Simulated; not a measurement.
**GdIn: restoring forces**

Aim: deform GdIn (atom 2 (In) moved by (0.080, 0.000, 0.000) Å) and compute stress, forces and field gradients with LAPW, PAW and all-electron datasets made for the crystal.

Method: DFT PBE, scalar-relativistic.

## Step 1: The structure to begin with

It takes space group P4/mmm (No. 123, tetragonal). The conventional cell has a = 3.830 Å, b = 3.830 Å, c = 3.640 Å, α = 90.00°, β = 90.00°, γ = 90.00°. Gd (site symmetry 4/mmm) has 8 In at 3.26 Å and 2 Gd at 3.64 Å as nearest neighbours. In (site symmetry 4/mmm) has 8 Gd at 3.26 Å and 2 In at 3.64 Å as nearest neighbours.

Coordinates:

```
CELL_PARAMETERS angstrom
3.83000 0.00000 0.00000
0.00000 3.83000 0.00000
0.00000 0.00000 3.64000
ATOMIC_POSITIONS crystal
Gd 0.00000 0.00000 0.00000
In 0.50000 0.50000 0.50000
```

Atoms are numbered in the order of the input: Gd1, In2.

## Step 2: After the deformation

Space group P4/mmm before, Pmm2 after.

## Step 3: Full-potential LAPW

Contents of input.yaml:

```yaml
crystal:
  lattice:
    - [3.83, 0.0, 0.0]
    - [0.0, 3.83, 0.0]
    - [0.0, 0.0, 3.64]
  atoms:
    - { symbol: Gd, position: [0.0, 0.0, 0.0], spin: 7.0 }
    - { symbol: In, position: [0.5208877285, 0.5, 0.5] }
magnetization:
  spin_polarized: true
kpoints:
  mp_grid: { grid: [11, 11, 11] }
scf:
  occupations: { method: fermi_dirac, width: 0.05 }
hamiltonian:
  xc: pbe
  pseudopotentials: { kind: all_electron, lapw: { basis_error: 0.00025 } }
output:
  forces: true
  stress: true
  eigenvalues: true
```

The program printed (excerpt; [...] marks lines left out):

```text
LAPW: plane waves up to 7.686 Å⁻¹, error target 2.5e-4 eV per atom; small_component_spin mean_spin; In in spheres of 1.575 Å, 21 of its electrons in bands, Dirac shells []; Gd in spheres of 1.642 Å, 34 of its electrons in bands, Dirac shells []
[...]
Pseudopotentials: kind: all_electron
Pseudopotential: Gd, LAPW, valence charge 34, Koelling and Harmon's equation, gaussian nucleus
Pseudopotential: In, LAPW, valence charge 21, Koelling and Harmon's equation, gaussian nucleus
Functional definition: PBE
[...]
Crystal: 2 atoms, lattice volume = 53.395 Å³
Basis set: ecut = 225.06351554961182 eV, 421 PW (Γ), exchange–correlation at level 2
Bands: 38, of which v1, the nominal top of the filled ones, is band 28 counted from 1 (27 counted from 0)
Symmetry: 4 space group operations
Space group: Pmm2 (ITA 25), of the structure as read, at distance tolerance 3.8e-5 Å
Magnetic group: BNS 25.57 (UNI 155), of the structure as read, at distance tolerance 3.8e-5 Å
k-points: 216 of 1331 (time reversal used)
[...]
Starting moments: Σ|m| = 7 μB on 1 of 2 sites
[...]
SCF iter   1: F=—  HF=-466740.171089 eV  |F-HF|=—  |Δ(HF+E_count)|=         —  Δρ=5.92e-3 (↑4.89e-3 ↓5.92e-3)  dr2=5.06e-2  dr2_m=4.15e-3  M=7.157 μB ∫|m|=7.231 μB  β_m=0.30  ethr=9.18e-5  ⟨swp⟩=3.0  Hψ=104633  notcnv=0
[...]
spin=Collinear: Kerker preconditioning applied to the charge; magnetization (m = ρ↑ − ρ↓) channel mixes plain (no charge-response kernel on spin).
[...]
the basis was enlarged: its passes take 690.5 KiB over the memory plan, 2 of 2 planned eigensolver slots
[...]
SCF iter  13: F=-466740.235039 eV  HF=-466740.235039 eV  |F-HF|=4.37e-9  |Δ(HF+E_count)|=   1.01e-8  Δρ=1.12e-6 (↑5.70e-7 ↓1.12e-6)  dr2=1.97e-9  dr2_m=8.81e-11  M=7.184 μB ∫|m|=7.292 μB  ethr=1.80e-11  ⟨swp⟩=2.5  Hψ=47884  notcnv=0
[...]
SCF converged after 13 iterations
Magnetization: 7.1839 μB (31.0919 up, 23.9081 down)
Absolute magnetization: 7.2924 μB (∫|ρ↑−ρ↓|)
Spin contamination: 0.0513 ħ² per cell (⟨S²⟩ above its minimum at these occupations)
Per-site moments (μB) at R_I (Å): [(7.121719616549928, 1.6418232655237954), (-0.045050974024920976, 1.5748286726055065)]
Free energy (F): -466740.235039 eV
[...]
E sigma→0 (E₀):  -466740.228735 eV
Entropy (-TS):   -0.012607 eV (-6.304 meV/atom)
Fermi energy:    15.771997 eV
[...]
--- Forces (eV/Å), atoms counted from 1 ---
  atom   1  Gd     0.26873349     0.00000000     0.00000000
  atom   2  In    -0.26872836     0.00000000     0.00000000
[...]
--- Stress (GPa, compression-positive) ---
        1.891169       0.000000       0.000000
        0.000000       1.961543       0.000000
        0.000000       0.000000       2.659246
  P = ⅓ Tr σ = 2.1707 GPa (21.707 kbar)
--- Band table (eV; the first three rows and the last of 432) ---
[...]
```

Run time: 3.7 min. Hardware: 1 thread, shared host.

In short: pressure 2.17 GPa; no gap; largest force 0.269 eV/Å; spin moments Gd1 7.12, In2 -0.05 μB.

## Step 4: PAW with frozen cores

Changes to input.yaml since step 3:

```diff
@@ -16,3 +16,3 @@
   xc: pbe
-  pseudopotentials: { kind: all_electron, lapw: { basis_error: 0.00025 } }
+  pseudopotentials: { kind: paw }
 output:
@@ -21 +21,2 @@
   eigenvalues: true
+  efg: { contact_densities: true }
```

The program printed:

```text
In, Gd: output.efg is read without spin–orbit coupling, which moves field gradients at and beside such atoms by some per cent and up to a factor of two; PAW files take it under magnetization.noncollinear and magnetization.spin_orbit
Engine: dft
Pseudopotentials: kind: paw
Pseudopotential: Gd, paw, valence charge 18, recommended cutoff 420 eV (normal)
Pseudopotential: In, paw, valence charge 13, recommended cutoff 420 eV (normal)
[... 1 set-up line as earlier in the session ...]
  parameter kappa = 0.804
  parameter beta = 0.06672455060314922
  exchange = pbe_x(kappa = kappa, mu = beta*pi^2/3)
  correlation = pbe_c(beta = beta)
Crystal: 2 atoms, lattice volume = 53.395 Å³
Basis set: ecut = 420 eV, 1029 PW (Γ), exchange–correlation on 54×54×50 points (8 copies of the dense FFT grid, shifted against one another)
Bands: 23, of which v1, the nominal top of the filled ones, is band 16 counted from 1 (15 counted from 0)
[... 2 set-up lines as earlier in the session ...]
Magnetic group: BNS 25.57 (UNI 155), of the structure as read, at distance tolerance 3.8e-5 Å
k-points: 216 of 1331 (time reversal used)
Non-local potential: Gd, projectors of the file, l = 0: 3, l = 1: 2, l = 2: 2, l = 3: 3
Non-local potential: In, projectors of the file, l = 0: 2, l = 1: 2, l = 2: 2, l = 3: 2
PAW form: soft (Blöchl's): semilocal exchange-correlation on the pseudo side does not see the compensation charge
PAW one-centre angular grid: Gd, 590 points (default); XC on 64 Gauss nodes
PAW one-centre angular grid: In, 590 points (default); XC on 64 Gauss nodes
Initial density: superposition of atomic densities (chi_scale 0.1, normalization cell)
Starting moments: Σ|m| = 7 μB on 1 of 2 sites
Initial wavefunctions: pseudopotential atomic-orbital guess
Functional: x = pbe(κ = 0.804, μ = 0.2195149727645171), c = pbe(β = 0.06672455060314922)
iter 1 solved again at ethr=1.21e-3 eV; its pass at ethr=3.10e-3 eV (dr2=3.74e-1 eV) is discarded
SCF iter   1: F=—  HF=-14930.944785 eV  |F-HF|=—  |Δ(HF+E_count)|=         —  Δρ=2.35e-2 (↑1.07e-2 ↓2.35e-2)  dr2=3.74e-1  dr2_m=8.60e-2  M=7.037 μB ∫|m|=7.087 μB  β_m=0.30  ethr=1.21e-3  ⟨swp⟩=1.0  Hψ=52493  notcnv=0
Mixer restart at iter 1: flushing history
preconditioner: auto → Kerker (q_TF=auto, 2.492 Å⁻¹)  [metal: Δε(μ)=0.015 eV  Ē_g=12.264 eV  σ=0.050 eV  W_gap=0.08  n_scr=18 (ndim 8)  ℏωp=27.4 eV  f_vac=0.000  D(μ)=2.26/eV (n_scr^D=18)]
spin=Collinear: Kerker preconditioning applied to the charge; magnetization (m = ρ↑ − ρ↓) channel mixes plain (no charge-response kernel on spin).
SCF iter   2: F=—  HF=-14930.953806 eV  |F-HF|=—  |Δ(HF+E_count)|=   9.02e-3  Δρ=1.96e-2 (↑8.28e-3 ↓1.96e-2)  dr2=2.38e-1  dr2_m=6.09e-2  M=7.056 μB ∫|m|=7.115 μB  β_m=0.56  ethr=1.21e-3  ⟨swp⟩=1.8  Hψ=11121  notcnv=0
SCF iter   3: F=—  HF=-14931.035503 eV  |F-HF|=—  |Δ(HF+E_count)|=   8.17e-2  Δρ=6.55e-3 (↑2.33e-3 ↓6.55e-3)  dr2=3.04e-2  dr2_m=6.80e-3  M=7.134 μB ∫|m|=7.229 μB  β_m=0.74  ethr=7.67e-4  ⟨swp⟩=2.8  Hψ=23568  notcnv=0
SCF iter   4: F=—  HF=-14931.045144 eV  |F-HF|=—  |Δ(HF+E_count)|=   9.64e-3  Δρ=1.05e-3 (↑7.86e-4 ↓1.05e-3)  dr2=1.27e-3  dr2_m=7.02e-5  M=7.181 μB ∫|m|=7.290 μB  β_m=0.87  ethr=9.81e-5  ⟨swp⟩=2.6  Hψ=22148  notcnv=0
SCF iter   5: F=—  HF=-14931.045998 eV  |F-HF|=—  |Δ(HF+E_count)|=   8.54e-4  Δρ=3.81e-4 (↑3.81e-4 ↓2.43e-4)  dr2=1.38e-4  dr2_m=4.73e-6  M=7.186 μB ∫|m|=7.295 μB  β_m=0.93  ethr=4.10e-6  ⟨swp⟩=2.0  Hψ=18363  notcnv=0
SCF iter   6: F=—  HF=-14931.046055 eV  |F-HF|=—  |Δ(HF+E_count)|=   5.76e-5  Δρ=1.69e-4 (↑1.69e-4 ↓9.32e-5)  dr2=3.69e-5  dr2_m=1.37e-6  M=7.186 μB ∫|m|=7.296 μB  β_m=0.79  ethr=4.45e-7  ⟨swp⟩=2.0  Hψ=18302  notcnv=0
SCF iter   7: F=—  HF=-14931.046018 eV  |F-HF|=—  |Δ(HF+E_count)|=   3.73e-5  Δρ=5.25e-5 (↑5.15e-5 ↓5.25e-5)  dr2=7.03e-6  dr2_m=7.42e-8  M=7.186 μB ∫|m|=7.295 μB  β_m=0.81  ethr=1.19e-7  ⟨swp⟩=2.0  Hψ=18152  notcnv=0
SCF iter   8: F=—  HF=-14931.045979 eV  |F-HF|=—  |Δ(HF+E_count)|=   3.87e-5  Δρ=1.76e-5 (↑1.63e-5 ↓1.76e-5)  dr2=7.91e-7  dr2_m=1.32e-9  M=7.186 μB ∫|m|=7.295 μB  β_m=0.90  ethr=2.27e-8  ⟨swp⟩=2.0  Hψ=16632  notcnv=0
SCF iter   9: F=—  HF=-14931.045979 eV  |F-HF|=—  |Δ(HF+E_count)|=   7.39e-8  Δρ=6.13e-6 (↑2.57e-6 ↓6.13e-6)  dr2=4.03e-8  dr2_m=3.96e-9  M=7.186 μB ∫|m|=7.295 μB  β_m=0.95  ethr=2.55e-9  ⟨swp⟩=2.0  Hψ=16510  notcnv=0
SCF iter  10: F=-14931.045979 eV  HF=-14931.045979 eV  |F-HF|=1.09e-9  |Δ(HF+E_count)|=   3.40e-8  Δρ=1.74e-6 (↑1.05e-6 ↓1.74e-6)  dr2=2.06e-9  dr2_m=5.98e-10  M=7.186 μB ∫|m|=7.295 μB  ethr=1.30e-10  ⟨swp⟩=2.8  Hψ=36922  notcnv=0
SCF 1 converged in 10 iterations: F = -14931.045979 eV  dr2 = 2.06e-9
SCF converged after 10 iterations
Magnetization: 7.1859 μB (19.0929 up, 11.9071 down)
Absolute magnetization: 7.2943 μB (∫|ρ↑−ρ↓|, with the PAW one-centre terms)
Spin contamination: 0.0515 ħ² per cell (⟨S²⟩ above its minimum at these occupations)
Per-site moments (μB) at R_I (Å): [(7.05312567120375, 1.326868944250225), (-0.042263656513086625, 1.326868944250225)]
Free energy (F): -14931.045979 eV
Harris-Foulkes:  -14931.045979 eV  (|F-HF|=1.09e-9)
Internal energy: -14931.033368 eV  (E = F + TS)
E sigma→0 (E₀):  -14931.039673 eV
Entropy (-TS):   -0.012612 eV (-6.306 meV/atom)
Fermi energy:    12.928208 eV
--- Per-component energies (eV) ---
  E_band       = -9.287829
  E_kinetic    = 645.993522
  E_local      = -3027.129469  (includes V_loc(G=0)·N_el)
  E_nonlocal   = 657.020797
  E_hartree    = 1237.186730
  E_xc         = -449.548480
  E_vxc        = -353.521138  (∫ρ·V_xc dr)
  E_paw        = -10603.701206  (= ΣΔE_a)
  E_vpaw       = -406.027300  (= ΣTr[D̂ρ^β])
  E_aug_tail   = 0.000026  (compensation charges beyond the density's cutoff)
  E_ewald      = -3390.855286
  E_smearing   = -0.012612  (= −TS)
  E_closure    = -0.000000  (closes the sum)
  Σ components = -14931.045979   (vs F -14931.045979, Δ=0.00e0)
--- Forces (eV/Å), atoms counted from 1 ---
  atom   1  Gd     0.26904184     0.00000000     0.00000000
  atom   2  In    -0.26904612     0.00000000     0.00000000
  max |Σ_I F_I| component: 4.28e-6 eV/Å
--- Stress (GPa, compression-positive) ---
        1.891347       0.000000       0.000000
        0.000000       1.962200       0.000000
        0.000000       0.000000       2.648532
  P = ⅓ Tr σ = 2.1674 GPa (21.674 kbar)
--- PAW observables at the nuclei: V_zz in 10²¹ V/m², potentials from the cell's mean, atoms counted from 1 ---
  atom   1  Gd V_zz =    +0.581456   η = 0.2358   by run symmetry: allowed
            electrostatic potential = -11778.025826 V   contact ρ = 3982652.253425 e/Å³   contact ρ_s (e/Å³): all electrons +7.576217, valence +78.148263
  atom   2  In V_zz =    +1.343081   η = 0.0037   by run symmetry: allowed
            electrostatic potential = -7942.798504 V   contact ρ = 1133045.324986 e/Å³   contact ρ_s (e/Å³): all electrons -4.578965, valence -4.531918
--- Band table (eV; the first three rows and the last of 432) ---
  k-point 0 ↑: bands = ["-32.3393", "-9.7113", "-9.7102", "-9.6475", "-1.4871", "-1.4550", "-1.3915", "-1.3779", "-1.3764", "4.8739", "8.2617", "8.2623", "8.2743", "8.2745", "8.2773", "8.2864", "8.3276", "12.1418", "12.2057", "15.8335", "15.9016", "16.2658", "16.5286"]
  k-point 1 ↑: bands = ["-32.3378", "-9.7089", "-9.7078", "-9.6786", "-1.4734", "-1.4536", "-1.3908", "-1.3804", "-1.3790", "4.9946", "8.2656", "8.2662", "8.2697", "8.2758", "8.2760", "8.2843", "8.3271", "12.1575", "12.2444", "15.2786", "15.3079", "16.2356", "16.2381"]
  k-point 2 ↑: bands = ["-32.3336", "-9.7611", "-9.7025", "-9.7013", "-1.4499", "-1.4365", "-1.3897", "-1.3864", "-1.3860", "5.3473", "8.2515", "8.2745", "8.2747", "8.2791", "8.2823", "8.2824", "8.3258", "11.9687", "12.3530", "14.5342", "14.5587", "15.5974", "16.2570"]
  k-point 215 ↓: bands = ["-29.1964", "-7.6871", "-7.6250", "-7.6241", "-1.4242", "-1.4195", "-1.4087", "-1.2867", "-1.2675", "9.5305", "10.5814", "10.5890", "11.2475", "13.4220", "13.4284", "13.4298", "13.4931", "13.5083", "13.5112", "13.8007", "17.3033", "17.4330", "17.7288"]
```

Wall time 37 s (1 thread, shared host).

Result: pressure 2.17 GPa; no gap; largest force 0.269 eV/Å; spin moments Gd1 7.05, In2 -0.04 μB.

(Part 1 of 2 ends here.)
